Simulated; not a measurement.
# TaSi2: energy landscapes, part 2 of 3

The task, for TaSi2: get the zone-centre phonons and freeze in mode 4 at growing amplitude.

DFT PBE, scalar-relativistic, plane waves, PAW.

### Step 9. Changing settings: mp_grid.shift [0.5, 0.5, 0.5]

The COD entry's cell or inner coordinates are ideal or old and differ from later refinements, so a difference from it is no clean test against experiment.

The input, input.yaml:

```yaml
crystal:
  lattice:
    - [4.8057072896, 0.0, 0.0]
    - [-2.4028536448, 4.161864596, 0.0]
    - [0.0, 0.0, 6.5973471102]
  atoms:
    - { symbol: Ta, position: [0.4879861541, -0.0240276918, 0.5] }
    - { symbol: Ta, position: [0.4879861541, 0.5120138459, 0.8333333333] }
    - { symbol: Ta, position: [0.0240276918, 0.5120138459, 0.1666666667] }
    - { symbol: Si, position: [0.150173849, 0.3003476979, 0.5] }
    - { symbol: Si, position: [0.832331757, 0.167668243, 0.8333333333] }
    - { symbol: Si, position: [0.6996523021, 0.849826151, 0.1666666667] }
    - { symbol: Si, position: [0.832331757, 0.6646635139, 0.5] }
    - { symbol: Si, position: [0.150173849, 0.849826151, 0.8333333333] }
    - { symbol: Si, position: [0.3353364861, 0.167668243, 0.1666666667] }
basis:
  ecutwfc: 420
kpoints:
  mp_grid: { grid: [12, 12, 6], shift: [0.5, 0.5, 0.5] }
hamiltonian:
  xc: pbe
scf:
  occupations: { method: gaussian, width: 0.15 }
output:
  forces: true
  eigenvalues: true
  stress: true
```

Launch:

```bash
> dft run input.yaml --threads 2 --pin off --max-ram 5120MiB --backend cpu --events-out ev --progress --plain --runs-dir out
```

Standard output, cut to the lines that bear on the results:

```text
Warning: crystal.symmetry: narrowed to the stabiliser of the k-point mesh — unitary ops 6 → 2; excluded 4 operations that carry a point of the 12×12×6 mesh (shift [0.5, 0.5, 0.5]) off the mesh (the run samples exactly the mesh kpoints.mp_grid names, as under crystal.symmetry.detect: [...]
Warning: RAYON_NUM_THREADS=2 ignored (pool sized by the plan → 2); use --threads N
[...]
Pseudopotentials: kind: paw
Pseudopotential: Ta, paw, valence charge 13, recommended cutoff 420 eV (normal), Ta.paw
Pseudopotential: Si, paw, valence charge 4, recommended cutoff 420 eV (normal), Si.paw
[...]
  atom   2  Ta     0.64289568    -0.37117599     0.00000000
  atom   3  Ta    -0.64469309    -0.37022429    -0.00236027
  atom   4  Si     0.00039933     0.12746035     0.00251198
  atom   5  Si     0.03741620    -0.02160226     0.00000000
  atom   6  Si    -0.11018424    -0.06407600    -0.00251198
  atom   7  Si     0.00234661     0.04496665     0.00224163
  atom   8  Si     0.11131435    -0.06426737    -0.00000000
[...]
--- Stress (GPa, compression-positive) ---
        0.076908       0.020475      -0.004304
        0.020475       0.100551      -0.007454
       -0.004304      -0.007454       0.375824
  P = ⅓ Tr σ = 0.1844 GPa (1.844 kbar)
--- Band table (eV; the first three rows and the last of 234) ---
[...]
```

Wall time 86 s (2 threads of Intel Xeon at 2.50GHz (Skylake/Cascade Lake), shared host); peak memory 1.1 GiB.

| run | ending | energy change | pressure (GPa) | gap (eV) | force (eV/Å) | cycles | time |
| --- | --- | --- | --- | --- | --- | --- | --- |
| step 8 | converged | 0 | 0.2 | 0.00 | 0.75 | 6 | 39 s |
| variant | converged | -1.2 meV/atom | 0.2 | 0.00 | 0.74 | 6 | 86 s |

Changing the k-point mesh moves the energy by -1.2 meV/atom. Sampling errors of the energy have no fixed sign. Cost: 86 s against 39 s.

### Step 10. Point x = 0.050 Å

The input, input.yaml:

```yaml
crystal:
  lattice:
    - [4.8057072896, 0.0, 0.0]
    - [-2.4028536448, 4.161864596, 0.0]
    - [0.0, 0.0, 6.5973471102]
  atoms:
    - { symbol: Ta, position: [0.506006923, 0.0120138459, 0.5] }
    - { symbol: Ta, position: [0.506006923, 0.493993077, 0.8333333333] }
    - { symbol: Ta, position: [-0.0120138459, 0.493993077, 0.1666666667] }
    - { symbol: Si, position: [0.1632946445, 0.326589289, 0.5] }
    - { symbol: Si, position: [0.8454525525, 0.1545474475, 0.8333333333] }
    - { symbol: Si, position: [0.673410711, 0.8367053555, 0.1666666667] }
    - { symbol: Si, position: [0.8454525525, 0.690905105, 0.5] }
    - { symbol: Si, position: [0.1632946445, 0.8367053555, 0.8333333333] }
    - { symbol: Si, position: [0.309094895, 0.1545474475, 0.1666666667] }
basis:
  ecutwfc: 420
kpoints:
  mp_grid: { grid: [12, 12, 6] }
hamiltonian:
  xc: pbe
scf:
  occupations: { method: gaussian, width: 0.15 }
output:
  forces: true
  stress: true
  eigenvalues: true
```

Launch:

```bash
> dft run input.yaml --threads 2 --pin off --max-ram 5120MiB --backend cpu --events-out ev --progress --plain --runs-dir out
```

Standard output, cut to the lines that bear on the results:

```text
Warning: RAYON_NUM_THREADS=2 ignored (pool sized by the plan → 2); use --threads N
[...]
Pseudopotentials: kind: paw
Pseudopotential: Ta, paw, valence charge 13, recommended cutoff 420 eV (normal), Ta.paw
Pseudopotential: Si, paw, valence charge 4, recommended cutoff 420 eV (normal), Si.paw
Functional definition: PBE
[...]
Crystal: 9 atoms, lattice volume = 131.952 Å³
[...]
  atom   5  Si    -0.04991950     0.02882104    -0.00000000
  atom   6  Si     0.02335165     0.01348208     0.00000000
  atom   7  Si     0.00000000    -0.05764208    -0.00000000
  atom   8  Si    -0.02335165     0.01348208     0.00000000
[...]
--- Stress (GPa, compression-positive) ---
        0.051264      -0.000000       0.000000
       -0.000000       0.051264      -0.000000
        0.000000      -0.000000       0.092123
  P = ⅓ Tr σ = 0.0649 GPa (0.649 kbar)
--- Band table (eV; the first three rows and the last of 100) ---
[...]
```

Run time: 38 s. Hardware: 2 threads of Intel Xeon at 2.50GHz (Skylake/Cascade Lake), shared host; peak memory 0.67 GiB.

### Step 11. Changed: same input

input.yaml: that of step 10 with these lines changed.

```diff
@@ -25,3 +25,3 @@
   forces: true
+  eigenvalues: true
   stress: true
-  eigenvalues: true
```

Launch:

```bash
> dft run input.yaml --threads 2 --pin off --max-ram 5120MiB --backend cpu --events-out ev --progress --plain --runs-dir out
```

Standard output, cut to the lines that bear on the results:

```text
Warning: RAYON_NUM_THREADS=2 ignored (pool sized by the plan → 2); use --threads N
[...]
Pseudopotentials: kind: paw
Pseudopotential: Ta, paw, valence charge 13, recommended cutoff 420 eV (normal), Ta.paw
Pseudopotential: Si, paw, valence charge 4, recommended cutoff 420 eV (normal), Si.paw
Functional definition: PBE
[...]
Crystal: 9 atoms, lattice volume = 131.952 Å³
[...]
  atom   5  Si    -0.04991950     0.02882104    -0.00000000
  atom   6  Si     0.02335165     0.01348208     0.00000000
  atom   7  Si     0.00000000    -0.05764208    -0.00000000
  atom   8  Si    -0.02335165     0.01348208     0.00000000
[...]
--- Stress (GPa, compression-positive) ---
        0.051264      -0.000000       0.000000
       -0.000000       0.051264      -0.000000
        0.000000      -0.000000       0.092123
  P = ⅓ Tr σ = 0.0649 GPa (0.649 kbar)
--- Band table (eV; the first three rows and the last of 100) ---
[...]
```

It took 35 s on 2 threads of Intel Xeon at 2.50GHz (Skylake/Cascade Lake), shared host; peak memory 0.66 GiB.

| run | ending | energy change | pressure (GPa) | gap (eV) | force (eV/Å) | cycles | time |
| --- | --- | --- | --- | --- | --- | --- | --- |
| step 10 | converged | 0 | 0.1 | 0.00 | 0.37 | 6 | 38 s |
| variant | converged | 0.0 meV/atom | 0.1 | 0.00 | 0.37 | 6 | 35 s |

Energy and cycle count are those of the reference, so the change (incidental keys) left the result and the number of cycles as they were.

### Step 12. x = 0.175 Å

The input, input.yaml:

```yaml
crystal:
  lattice:
    - [4.8057072896, 0.0, 0.0]
    - [-2.4028536448, 4.161864596, 0.0]
    - [0.0, 0.0, 6.5973471102]
  atoms:
    - { symbol: Ta, position: [0.5210242304, 0.0420484607, 0.5] }
    - { symbol: Ta, position: [0.5210242304, 0.4789757696, 0.8333333333] }
    - { symbol: Ta, position: [-0.0420484607, 0.4789757696, 0.1666666667] }
    - { symbol: Si, position: [0.1742286408, 0.3484572816, 0.5] }
    - { symbol: Si, position: [0.8563865488, 0.1436134512, 0.8333333333] }
    - { symbol: Si, position: [0.6515427184, 0.8257713592, 0.1666666667] }
    - { symbol: Si, position: [0.8563865488, 0.7127730976, 0.5] }
    - { symbol: Si, position: [0.1742286408, 0.8257713592, 0.8333333333] }
    - { symbol: Si, position: [0.2872269024, 0.1436134512, 0.1666666667] }
basis:
  ecutwfc: 420
kpoints:
  mp_grid: { grid: [12, 12, 6] }
hamiltonian:
  xc: pbe
scf:
  occupations: { method: gaussian, width: 0.15 }
output:
  forces: true
  stress: true
  eigenvalues: true
```

Launch:

```bash
> dft run input.yaml --threads 2 --pin off --max-ram 5120MiB --backend cpu --events-out ev --progress --plain --runs-dir out
```

Standard output, cut to the lines that bear on the results:

```text
[...]
SCF converged after 6 iterations
Free energy (F): -33615.533801 eV
[...]
E sigma→0 (E₀):  -33615.514619 eV
Entropy (-TS):   -0.038364 eV (-4.263 meV/atom)
Fermi energy:    15.080428 eV
[...]
--- Forces (eV/Å), atoms counted from 1 ---
  atom   1  Ta    -0.00000000    -1.35706471    -0.00000000
  atom   2  Ta    -1.17525251     0.67853235    -0.00000000
  atom   3  Ta     1.17525251     0.67853235     0.00000000
[...]
  atom   5  Si    -0.20968655     0.12106259    -0.00000000
  atom   6  Si     0.05281797     0.03049447     0.00000000
  atom   7  Si     0.00000000    -0.24212517    -0.00000000
  atom   8  Si    -0.05281797     0.03049447     0.00000000
[...]
--- Stress (GPa, compression-positive) ---
        0.525885      -0.000000       0.000000
       -0.000000       0.525885      -0.000000
        0.000000      -0.000000       0.850919
  P = ⅓ Tr σ = 0.6342 GPa (6.342 kbar)
--- Band table (eV; the first three rows and the last of 100) ---
[...]
```

It took 35 s on 2 threads of Intel Xeon at 2.50GHz (Skylake/Cascade Lake), shared host; peak memory 0.67 GiB.

### Step 13. Changing settings: hubbard.sites [{species: Ta, l: d, u_eff: 1.0}], hubbard.double_counting fll

input.yaml: that of step 12 with these lines changed.

```diff
@@ -21,2 +21,3 @@
   xc: pbe
+  hubbard: { sites: [{ species: Ta, l: d, u_eff: 1.0 }], double_counting: fll }
 scf:
@@ -25,3 +26,3 @@
   forces: true
+  eigenvalues: true
   stress: true
-  eigenvalues: true
```

Launch:

```bash
> dft run input.yaml --threads 2 --pin off --max-ram 5120MiB --backend cpu --events-out ev --progress --plain --runs-dir out
```

Standard output:

```text
Warning: RAYON_NUM_THREADS=2 ignored (pool sized by the plan → 2); use --threads N
Ta: projections on atomic orbitals take those of the free atom [Kr 4d10 4f14] 5s2 5p6 5d3 6s2, of charge +0.00 (hamiltonian.pseudopotentials.projection_atoms); the dataset's partial waves leave at most 6.0e-5 of an orbital's norm unspanned inside its sphere
Si: projections on atomic orbitals take those of the free atom [Ne] 3s2 3p2, of charge +0.00 (hamiltonian.pseudopotentials.projection_atoms); the dataset's partial waves leave at most 6.1e-8 of an orbital's norm unspanned inside its sphere
Engine: dft, x86_64-unknown-linux-gnu
Pseudopotentials: kind: paw
Pseudopotential: Ta, paw, valence charge 13, recommended cutoff 420 eV (normal), Ta.paw
Pseudopotential: Si, paw, valence charge 4, recommended cutoff 420 eV (normal), Si.paw
Functional definition: PBE
  parameter kappa = 0.804
  parameter beta = 0.06672455060314922
  exchange = pbe_x(kappa = kappa, mu = beta*pi^2/3)
  correlation = pbe_c(beta = beta)
Crystal: 9 atoms, lattice volume = 131.952 Å³
Basis set: ecut = 420 eV, 2543 PW (Γ), exchange–correlation on 72×72×90 points (8 copies of the dense FFT grid, shifted against one another)
Bands: 41, of which v1, the nominal top of the filled ones, is band 32 counted from 1 (31 counted from 0)
Symmetry: 6 space group operations
Space group: P3212 (ITA 153), of the structure as read, at distance tolerance 5.1e-5 Å
k-points: 100 of 864 (time reversal used)
Non-local potential: Ta, projectors of the file, l = 0: 3, l = 1: 2, l = 2: 2, l = 3: 1
Non-local potential: Si, projectors of the file, l = 0: 2, l = 1: 2, l = 2: 2
PAW form: soft (Blöchl's): semilocal exchange-correlation on the pseudo side does not see the compensation charge
PAW one-centre angular grid: Ta, 590 points (default); XC on 64 Gauss nodes
PAW one-centre angular grid: Si, 110 points (default); XC on 64 Gauss nodes
Initial density: superposition of atomic densities (chi_scale 0.1, normalization cell, long waves of neutral atoms under a Hubbard term (reshape's long-wave potential 0.00 eV rms, cloud 2.81 Å wide))
Initial wavefunctions: pseudopotential atomic-orbital guess
Functional: x = pbe(κ = 0.804, μ = 0.2195149727645171), c = pbe(β = 0.06672455060314922)
iter 1 solved again at ethr=2.61e-3 eV; its pass at ethr=3.10e-3 eV (dr2=1.65e0 eV) is discarded
SCF iter   1: F=—  HF=-33611.958976 eV  |F-HF|=—  |Δ(HF+E_count)|=         —  Δρ=3.58e-2  dr2=1.64e0  ethr=2.61e-3  ⟨swp⟩=1.0  Hψ=23834  notcnv=0
preconditioner: auto → Kerker (q_TF=auto, 2.412 Å⁻¹)  [metal: Δε(μ)=0.006 eV  Ē_g=7.256 eV  σ=0.150 eV  W_gap=0.02  n_scr=22 (ndim 8)  ℏωp=20.2 eV  f_vac=0.000  D(μ)=3.40/eV (n_scr^D=22)]
SCF iter   2: F=—  HF=-33611.967686 eV  |F-HF|=—  |Δ(HF+E_count)|=   8.71e-3  Δρ=2.28e-2  dr2=7.45e-1  ethr=2.60e-3  ⟨swp⟩=1.0  Hψ=4101  notcnv=0
SCF iter   3: F=—  HF=-33611.850512 eV  |F-HF|=—  |Δ(HF+E_count)|=   1.17e-1  Δρ=2.73e-3  dr2=9.49e-3  ethr=1.18e-3  ⟨swp⟩=2.1  Hψ=6766  notcnv=0
SCF iter   4: F=—  HF=-33611.851445 eV  |F-HF|=—  |Δ(HF+E_count)|=   9.33e-4  Δρ=1.05e-3  dr2=1.39e-3  ethr=1.51e-5  ⟨swp⟩=2.5  Hψ=6080  notcnv=0  defer=1
SCF iter   5: F=—  HF=-33611.851316 eV  |F-HF|=—  |Δ(HF+E_count)|=   1.29e-4  Δρ=1.17e-4  dr2=1.57e-5  ethr=2.20e-6  ⟨swp⟩=3.0  Hψ=7069  notcnv=0  defer=1
SCF iter   6: F=—  HF=-33611.851316 eV  |F-HF|=—  |Δ(HF+E_count)|=   8.94e-7  Δρ=2.51e-5  dr2=9.50e-7  ethr=2.49e-8  ⟨swp⟩=2.2  Hψ=6074  notcnv=0  defer=1
SCF iter   7: F=-33611.851316 eV  HF=-33611.851316 eV  |F-HF|=5.02e-9  |Δ(HF+E_count)|=   6.84e-8  Δρ=2.80e-6  dr2=1.01e-8  ethr=1.59e-10  ⟨swp⟩=7.8  Hψ=17164  notcnv=0
SCF 1 converged in 7 iterations: F = -33611.851316 eV  dr2 = 1.01e-8
SCF converged after 7 iterations
Free energy (F): -33611.851316 eV
Harris-Foulkes:  -33611.851316 eV  (|F-HF|=5.02e-9)
Internal energy: -33611.813602 eV  (E = F + TS)
E sigma→0 (E₀):  -33611.832459 eV
Entropy (-TS):   -0.037714 eV (-4.190 meV/atom)
Fermi energy:    15.111386 eV
--- Per-component energies (eV) ---
  E_band       = -268.513854
  E_kinetic    = 1359.086268
  E_local      = -2376.675876  (includes V_loc(G=0)·N_el)
  E_nonlocal   = 195.684288
  E_hartree    = 907.814499
  E_xc         = -997.264054
  E_vxc        = -907.271524  (∫ρ·V_xc dr)
  E_hubbard    = 3.679880  (on-site DFT+U / exact-exchange correction)
  E_vhub       = 0.754602  (the Hubbard potential's part of the band-sum identity)
  E_paw        = -28267.103024  (= ΣΔE_a)
  E_vpaw       = -355.719913  (= ΣTr[D̂ρ^β])
  E_aug_tail   = 0.000488  (compensation charges beyond the density's cutoff)
  E_ewald      = -4437.036071
  E_smearing   = -0.037714  (= −TS)
  E_closure    = 0.000000  (closes the sum)
  Σ components = -33611.851316   (vs F -33611.851316, Δ=0.00e0)
--- Forces (eV/Å), atoms counted from 1 ---
  atom   1  Ta    -0.00000000    -1.34097978    -0.00000000
  atom   2  Ta    -1.16132255     0.67048989    -0.00000000
  atom   3  Ta     1.16132255     0.67048989     0.00000000
  atom   4  Si    -0.00000000    -0.06841550     0.00000000
  atom   5  Si    -0.19793067     0.11427533    -0.00000000
  atom   6  Si     0.05924956     0.03420775     0.00000000
  atom   7  Si     0.00000000    -0.22855066    -0.00000000
  atom   8  Si    -0.05924956     0.03420775     0.00000000
  atom   9  Si     0.19793067     0.11427533    -0.00000000
  max |Σ_I F_I| component: 2.50e-16 eV/Å
--- Stress (GPa, compression-positive) ---
        0.901679      -0.000000       0.000000
       -0.000000       0.901679      -0.000000
        0.000000      -0.000000       1.032942
  P = ⅓ Tr σ = 0.9454 GPa (9.454 kbar)
--- Band table (eV; the first three rows and the last of 100) ---
  k-point 0: bands = ["-52.7448", "-52.7241", "-52.7241", "-19.4550", "-19.4550", "-19.4237", "-19.3480", "-19.3480", "-19.3094", "-19.2232", "-19.2232", "-19.1618", "1.6959", "4.9941", "4.9941", "8.5213", "8.9889", "8.9889", "9.2535", "9.2535", "10.2007", "11.2214", "11.2214", "11.3868", "12.4429", "12.4429", "12.5886", "12.5886", "12.8016", "12.9720", "12.9720", "13.3652", "15.9091", "17.5953", "17.5953", "17.6833", "18.3166", "18.5708", "18.5708", "19.1580", "19.1580"]
  k-point 1: bands = ["-52.7440", "-52.7286", "-52.7205", "-19.4743", "-19.4348", "-19.4217", "-19.3551", "-19.3407", "-19.3118", "-19.2249", "-19.2170", "-19.1673", "1.8033", "4.1151", "5.8806", "8.6123", "8.7139", "9.1337", "9.3423", "9.5696", "10.1591", "10.4152", "10.9586", "11.1456", "12.3743", "12.5490", "12.7314", "12.7541", "12.9080", "13.1340", "13.3534", "13.4950", "16.2476", "16.9916", "17.4949", "17.9042", "18.3415", "18.5989", "18.6046", "18.9771", "19.0794"]
  k-point 2: bands = ["-52.7416", "-52.7334", "-52.7181", "-19.4877", "-19.4198", "-19.4173", "-19.3601", "-19.3340", "-19.3182", "-19.2173", "-19.2113", "-19.1820", "2.1204", "3.3096", "6.6866", "8.5383", "8.8729", "9.2469", "9.2719", "9.6208", "10.0175", "10.3244", "10.3787", "10.6629", "12.3484", "12.5185", "12.6307", "12.8219", "13.0505", "13.1502", "13.2848", "14.8840", "16.8619", "17.1088", "17.2746", "17.7132", "18.0382", "18.3494", "18.6632", "18.8028", "19.0235"]
  k-point 99: bands = ["-52.7407", "-52.7306", "-52.7215", "-19.4949", "-19.4731", "-19.3788", "-19.3742", "-19.3517", "-19.3056", "-19.2173", "-19.2063", "-19.1699", "3.9612", "4.8642", "5.1404", "5.9900", "7.2444", "7.6341", "8.3703", "9.2535", "9.7043", "11.7202", "12.1150", "12.1408", "12.7377", "12.7715", "12.8292", "13.0496", "13.7939", "13.8462", "15.0332", "15.2461", "15.3264", "16.5936", "16.8755", "17.2772", "17.5419", "17.6233", "17.9584", "18.4253", "18.5579"]
Occupation matrices written to <dir>
```

Wall time 59 s (2 threads of Intel Xeon at 2.50GHz (Skylake/Cascade Lake), shared host); peak memory 0.99 GiB.

| run | ending | energy change | pressure (GPa) | gap (eV) | force (eV/Å) | cycles | time |
| --- | --- | --- | --- | --- | --- | --- | --- |
| step 12 | converged | 0 | 0.6 | 0.00 | 1.36 | 6 | 35 s |
| variant | converged | +409.2 meV/atom (U changed: no physical gain or loss) | 0.9 | 0.00 | 1.34 | 7 | 59 s |

Changing the Hubbard U moves the energy by +409.2 meV/atom, and the pressure goes from 0.6 to 0.9 GPa. The U term adds an energy of its own, so the shift says nothing about which run is better. Cost: 7 SCF cycles against 6, 59 s against 35 s.

### Step 14. Point x = 0.125 Å

The input, input.yaml:

```yaml
crystal:
  lattice:
    - [4.8057072896, 0.0, 0.0]
    - [-2.4028536448, 4.161864596, 0.0]
    - [0.0, 0.0, 6.5973471102]
  atoms:
    - { symbol: Ta, position: [0.5150173074, 0.0300346148, 0.5] }
    - { symbol: Ta, position: [0.5150173074, 0.4849826926, 0.8333333333] }
    - { symbol: Ta, position: [-0.0300346148, 0.4849826926, 0.1666666667] }
    - { symbol: Si, position: [0.1698550423, 0.3397100846, 0.5] }
    - { symbol: Si, position: [0.8520129503, 0.1479870497, 0.8333333333] }
    - { symbol: Si, position: [0.6602899154, 0.8301449577, 0.1666666667] }
    - { symbol: Si, position: [0.8520129503, 0.7040259006, 0.5] }
    - { symbol: Si, position: [0.1698550423, 0.8301449577, 0.8333333333] }
    - { symbol: Si, position: [0.2959740994, 0.1479870497, 0.1666666667] }
basis:
  ecutwfc: 420
kpoints:
  mp_grid: { grid: [12, 12, 6] }
hamiltonian:
  xc: pbe
scf:
  occupations: { method: gaussian, width: 0.15 }
output:
  forces: true
  stress: true
  eigenvalues: true
```

Launch:

```bash
> dft run input.yaml --threads 2 --pin off --max-ram 5120MiB --backend cpu --events-out ev --progress --plain --runs-dir out
```

Standard output, cut to the lines that bear on the results:

```text
[...]
SCF converged after 6 iterations
Free energy (F): -33615.734340 eV
[...]
E sigma→0 (E₀):  -33615.714460 eV
Entropy (-TS):   -0.039760 eV (-4.418 meV/atom)
Fermi energy:    15.030371 eV
[...]
--- Forces (eV/Å), atoms counted from 1 ---
  atom   1  Ta    -0.00000000    -0.94452038     0.00000000
  atom   2  Ta    -0.81797864     0.47226019    -0.00000000
  atom   3  Ta     0.81797864     0.47226019     0.00000000
[...]
  atom   5  Si    -0.13744248     0.07935245    -0.00000000
  atom   6  Si     0.04916993     0.02838828     0.00000000
  atom   7  Si     0.00000000    -0.15870491    -0.00000000
  atom   8  Si    -0.04916993     0.02838828     0.00000000
[...]
--- Stress (GPa, compression-positive) ---
        0.306226      -0.000000       0.000000
       -0.000000       0.306226      -0.000000
        0.000000      -0.000000       0.359421
  P = ⅓ Tr σ = 0.3240 GPa (3.240 kbar)
--- Band table (eV; the first three rows and the last of 100) ---
[...]
```

Wall time 33 s (2 threads of Intel Xeon at 2.50GHz (Skylake/Cascade Lake), shared host); peak memory 0.67 GiB.

(Continued in part 3 of 3.)
